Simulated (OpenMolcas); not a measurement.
# Fe⁴⁺ among point charges: CASSCF and CASPT2 levels and susceptibility, part 2 of 2

How does a field of 5 point charges split the states of Fe⁴⁺, and what χT follows?

OpenMolcas 26.06; ANO-RCC-VTZP, DKH2, active space 4 electrons in 5 orbitals (3d), orbitals: per spin and parity. Surroundings: 5 point charges of -1.5 e arranged as a square pyramid (C4v), 1.76 Å from the ion, with the axial distance 1.918 Å.

### 7 CASPT2: IPEA 0.25, imaginary shift 0.1 (closed shells correlated: 3s 3p)

a.inp reads:

```
>>> COPY JOB001 $Project.JobIph
&CASPT2
Multistate=5 1 2 3 4 5
NoMult
Frozen=5
IPEA=0.25
Imaginary=0.1
MaxIter=60
WThr=0.0 0.3 0.05
PrWF=0.5
NoMix
>>> COPY JOB002 $Project.JobIph
&CASPT2
Multistate=45 1 2 3 4 5 6 7 8 9 10 11 12 13 14 15 16 17 18 19 20 21 22
23 24 25 26 27 28 29 30 31 32 33 34 35 36 37 38 39 40 41 42 43 44 45
NoMult
Frozen=5
IPEA=0.25
Imaginary=0.1
MaxIter=60
WThr=0.0 0.3 0.05
PrWF=0.5
NoMix
>>> COPY JOB003 $Project.JobIph
&CASPT2
Multistate=50 1 2 3 4 5 6 7 8 9 10 11 12 13 14 15 16 17 18 19 20 21 22
23 24 25 26 27 28 29 30 31 32 33 34 35 36 37 38 39 40 41 42 43 44 45 46
47 48 49 50
NoMult
Frozen=5
IPEA=0.25
Imaginary=0.1
MaxIter=60
WThr=0.0 0.3 0.05
PrWF=0.5
NoMix
```

What it wrote:

```text
Orbital specifications:
      -----------------------

      Symmetry species                           1
                                                 a
      Frozen orbitals                            5
      Inactive orbitals                          4
      Active orbitals                            5
      Secondary orbitals                        45
      Deleted orbitals                           0
      Number of basis functions                 59
Type of calculation                        SS-CASPT2
      Fock operator                              state-specific
      IPEA shift                                 0.25
      Real shift                                 0.00
      Imaginary shift                            0.10
      The input orbitals will be transformed to quasi-canonical
Reference energy:       -1276.4034633913
      E2 (Non-variational):      -0.3331981175
      Shift correction:          -0.0000509017
      E2 (Variational):          -0.3332490193
      Total energy:           -1276.7367124106
      Residual norm:              0.0000002403
      Reference weight:           0.96377
      Contributions to the CASPT2 correlation energy
      Active & Virtual Only:         -0.0414116428
      One Inactive Excited:          -0.1699982619
      Two Inactive Excited:          -0.1217882128
Reference energy:       -1276.3903282308
      E2 (Non-variational):      -0.3327626304
      Shift correction:          -0.0000503300
      E2 (Variational):          -0.3328129604
      Total energy:           -1276.7231411913
      Residual norm:              0.0000002630
      Reference weight:           0.96392
      Contributions to the CASPT2 correlation energy
      Active & Virtual Only:         -0.0410960094
      One Inactive Excited:          -0.1699901657
      Two Inactive Excited:          -0.1216764552
::    CASPT2 Root  1     Total energy:  -1276.73671241
::    CASPT2 Root  2     Total energy:  -1276.72314119
::    CASPT2 Root  3     Total energy:  -1276.70418644
::    CASPT2 Root  4     Total energy:  -1276.70441936
::    CASPT2 Root  5     Total energy:  -1276.70441936
Orbital specifications:
      -----------------------

      Symmetry species                           1
                                                 a
      Frozen orbitals                            5
      Inactive orbitals                          4
      Active orbitals                            5
      Secondary orbitals                        45
      Deleted orbitals                           0
      Number of basis functions                 59
Type of calculation                        SS-CASPT2
      Fock operator                              state-specific
      IPEA shift                                 0.25
      Real shift                                 0.00
      Imaginary shift                            0.10
      The input orbitals will be transformed to quasi-canonical
Reference energy:       -1276.2754474031
      E2 (Non-variational):      -0.3406536517
      Shift correction:          -0.0000543736
      E2 (Variational):          -0.3407080253
      Total energy:           -1276.6161554285
      Residual norm:              0.0000007149
      Reference weight:           0.96267
      Contributions to the CASPT2 correlation energy
      Active & Virtual Only:         -0.0452862296
      One Inactive Excited:          -0.1776104071
      Two Inactive Excited:          -0.1177570151
Reference energy:       -1276.2754474031
      E2 (Non-variational):      -0.3406536492
      Shift correction:          -0.0000543736
      E2 (Variational):          -0.3407080227
      Total energy:           -1276.6161554259
      Residual norm:              0.0000007149
      Reference weight:           0.96267
      Contributions to the CASPT2 correlation energy
      Active & Virtual Only:         -0.0452862260
      One Inactive Excited:          -0.1776104081
      Two Inactive Excited:          -0.1177570151
::    CASPT2 Root  1     Total energy:  -1276.61615543
::    CASPT2 Root  2     Total energy:  -1276.61615543
::    CASPT2 Root  3     Total energy:  -1276.61672394
::    CASPT2 Root  4     Total energy:  -1276.61482448
::    CASPT2 Root  5     Total energy:  -1276.60972892
::    CASPT2 Root  6     Total energy:  -1276.60478349
::    CASPT2 Root  7     Total energy:  -1276.60478348
::    CASPT2 Root  8     Total energy:  -1276.60384381
::    CASPT2 Root  9     Total energy:  -1276.60266219
::    CASPT2 Root 10     Total energy:  -1276.60176771
::    CASPT2 Root 11     Total energy:  -1276.60176771
::    CASPT2 Root 12     Total energy:  -1276.60445118
::    CASPT2 Root 13     Total energy:  -1276.59488440
::    CASPT2 Root 14     Total energy:  -1276.59488440
::    CASPT2 Root 15     Total energy:  -1276.59907649
::    CASPT2 Root 16     Total energy:  -1276.59782359
::    CASPT2 Root 17     Total energy:  -1276.59469269
::    CASPT2 Root 18     Total energy:  -1276.59469269
::    CASPT2 Root 19     Total energy:  -1276.58548493
::    CASPT2 Root 20     Total energy:  -1276.58424029
::    CASPT2 Root 21     Total energy:  -1276.58424029
::    CASPT2 Root 22     Total energy:  -1276.58402189
::    CASPT2 Root 23     Total energy:  -1276.58111334
::    CASPT2 Root 24     Total energy:  -1276.58111334
::    CASPT2 Root 25     Total energy:  -1276.58070410
::    CASPT2 Root 26     Total energy:  -1276.57623662
::    CASPT2 Root 27     Total energy:  -1276.56806245
::    CASPT2 Root 28     Total energy:  -1276.57144594
::    CASPT2 Root 29     Total energy:  -1276.56513728
::    CASPT2 Root 30     Total energy:  -1276.56513727
Orbital specifications:
      -----------------------

      Symmetry species                           1
                                                 a
      Frozen orbitals                            5
      Inactive orbitals                          4
      Active orbitals                            5
      Secondary orbitals                        45
      Deleted orbitals                           0
      Number of basis functions                 59
Type of calculation                        SS-CASPT2
      Fock operator                              state-specific
      IPEA shift                                 0.25
      Real shift                                 0.00
      Imaginary shift                            0.10
      The input orbitals will be transformed to quasi-canonical
Reference energy:       -1276.2187608946
      E2 (Non-variational):      -0.3435865974
      Shift correction:          -0.0000547904
      E2 (Variational):          -0.3436413878
      Total energy:           -1276.5624022823
      Residual norm:              0.0000005004
      Reference weight:           0.96238
      Contributions to the CASPT2 correlation energy
      Active & Virtual Only:         -0.0455241422
      One Inactive Excited:          -0.1848151901
      Two Inactive Excited:          -0.1132472651
Reference energy:       -1276.2181355978
      E2 (Non-variational):      -0.3439427296
      Shift correction:          -0.0000547234
      E2 (Variational):          -0.3439974530
      Total energy:           -1276.5621330508
      Residual norm:              0.0000004732
      Reference weight:           0.96233
      Contributions to the CASPT2 correlation energy
      Active & Virtual Only:         -0.0456192426
      One Inactive Excited:          -0.1844922414
      Two Inactive Excited:          -0.1138312456
::    CASPT2 Root  1     Total energy:  -1276.56240228
::    CASPT2 Root  2     Total energy:  -1276.56213305
::    CASPT2 Root  3     Total energy:  -1276.56213305
::    CASPT2 Root  4     Total energy:  -1276.56171090
::    CASPT2 Root  5     Total energy:  -1276.55355287
::    CASPT2 Root  6     Total energy:  -1276.55355287
::    CASPT2 Root  7     Total energy:  -1276.54978427
::    CASPT2 Root  8     Total energy:  -1276.55507557
::    CASPT2 Root  9     Total energy:  -1276.55353453
::    CASPT2 Root 10     Total energy:  -1276.55209572
::    CASPT2 Root 11     Total energy:  -1276.54904585
::    CASPT2 Root 12     Total energy:  -1276.54904583
::    CASPT2 Root 13     Total energy:  -1276.54522558
::    CASPT2 Root 14     Total energy:  -1276.53658561
::    CASPT2 Root 15     Total energy:  -1276.53720545
::    CASPT2 Root 16     Total energy:  -1276.53720545
::    CASPT2 Root 17     Total energy:  -1276.53404973
::    CASPT2 Root 18     Total energy:  -1276.52809899
::    CASPT2 Root 19     Total energy:  -1276.53778459
::    CASPT2 Root 20     Total energy:  -1276.53796286
::    CASPT2 Root 21     Total energy:  -1276.53068465
::    CASPT2 Root 22     Total energy:  -1276.53068466
::    CASPT2 Root 23     Total energy:  -1276.51905431
::    CASPT2 Root 24     Total energy:  -1276.51162686
::    CASPT2 Root 25     Total energy:  -1276.50769734
::    CASPT2 Root 26     Total energy:  -1276.50335831
::    CASPT2 Root 27     Total energy:  -1276.50335828
::    CASPT2 Root 28     Total energy:  -1276.50250846
::    CASPT2 Root 29     Total energy:  -1276.48702338
::    CASPT2 Root 30     Total energy:  -1276.48016503
```

This run took 29 s in all on 1 thread, shared host.

SS-CASPT2: lowest energy less the reference's lowest, -0.3332 hartree; reference weights 0.951 to 0.964.

States without spin-orbit coupling:

| state | degeneracy | E (cm-1) | free-ion L (%) |
| --- | --- | --- | --- |
| quintet | 1 | 0 | D (100) |
| quintet | 1 | 2979 | D (100) |
| quintet | 2 | 7088 | D (100) |
| quintet | 1 | 7139 | D (100) |
| triplet | 1 | 26334 | H (85) |
| triplet | 2 | 26459 | H (82) |
| triplet | 1 | 26751 | H (83) |
| triplet | 1 | 27870 | H (82) |
| triplet | 2 | 28955 | H (86) |
| triplet | 1 | 29028 | P (83) |
| triplet | 1 | 29161 | H (93) |
| triplet | 1 | 29421 | H (89) |
| triplet | 2 | 29617 | P (44) |
| triplet | 1 | 30208 | F (89) |
| triplet | 1 | 30483 | F (88) |
| triplet | 2 | 31128 | H (58) |
| triplet | 2 | 31170 | F (75) |
| triplet | 1 | 33191 | F (67) |
| triplet | 2 | 33464 | G (40) |
| triplet | 1 | 33512 | G (84) |
| triplet | 2 | 34150 | G (63) |
| triplet | 1 | 34240 | G (83) |
| triplet | 1 | 35220 | G (91) |
| triplet | 1 | 36272 | G (79) |

With spin-orbit coupling:

```
E (cm-1)  Degeneracy  2S+1                g
       0           1     5                 
       0           1     5                 
      80           2     5   0.00 0.00 3.25
     110           1     5                 
    3070           1     5                 
    3100           2     5   0.00 0.00 4.75
    3180           1     5                 
    3180           1     5                 
    6560           1     5                 
    6600           2     5   0.00 0.00 4.52
    6970           1     5                 
    6980           1     5                 
    7070           2     5   0.00 0.00 3.99
    7090           1     5                 
    7490           2     5  0.00 0.00 10.00
    7640           1     5                 
    7640           1     5                 
    7720           2     5   0.00 0.00 3.48
    7750           1     5                 
   26300           1     3                 
   26310           2     3   0.00 0.00 2.47
   26380           1     3                 
   26490           1     3                 
   26540           2     3   0.00 0.00 1.58
```

Powder χT (cm³ K/mol): 1.38 at 2 K, 1.44 at 5 K, 1.52 at 10 K, 1.69 at 20 K, 2.09 at 50 K, 2.37 at 100 K, 2.48 at 150 K, 2.54 at 200 K, 2.57 at 250 K, 2.60 at 300 K.

### 8 The methods side by side

A. CASSCF
B. SS-CASPT2, IPEA 0.25, imaginary shift 0.1 (closed shells correlated: 3s 3p)

| method | ground state | first state of that spin (cm-1) | first gap with spin-orbit (cm-1) | χT at 300 K |
| --- | --- | --- | --- | --- |
| A | quintet | quintet 2883 | 0.3 | 2.59 |
| B | quintet | quintet 2979 | 0.3 | 2.60 |

### 9 What came out

This closing draws on all 2 parts.

```
                                            quantity                                                                        value
                                              method  SS-CASPT2, IPEA 0.25, imaginary shift 0.1 (closed shells correlated: 3s 3p)
                              spin-free ground state                                          quintet, 1-fold in its orbital part
first state of the same spin within the active space                                                         quintet at 2980 cm⁻¹
                                        lowest level                                                                       1-fold
                                          next level                                                                     0.3 cm⁻¹
                                         χT at 300 K                                                               2.60 cm³ K/mol
                           effective moment at 300 K                                                                      4.56 μB
```

Cost by method:

| method | time of its own steps | time with the reference |
| --- | --- | --- |
| A. CASSCF | 32 s | 32 s |
| B. SS-CASPT2, IPEA 0.25, imaginary shift 0.1, +3s 3p | 29 s | 61 s |

Times are of one thread on a shared host.

In words: The spin-free ground state (quintet) comes to 100 % from free-ion D terms and keeps the highest spin of the shell. χT at 300 K is 2.60, against 3.01 cm³ K/mol for the spin alone, so spin-orbit coupling lowers it. An active space of the d shell alone favours high spin; real ions in strong fields can be low spin. The field of point charges can differ much from that of real complexes. With metal d orbitals alone active, the gaps between spin states are rough; where two lie within a few thousand cm-1, their order is open. Point charges carry no covalency, so the field is a model and not that of real ligands.
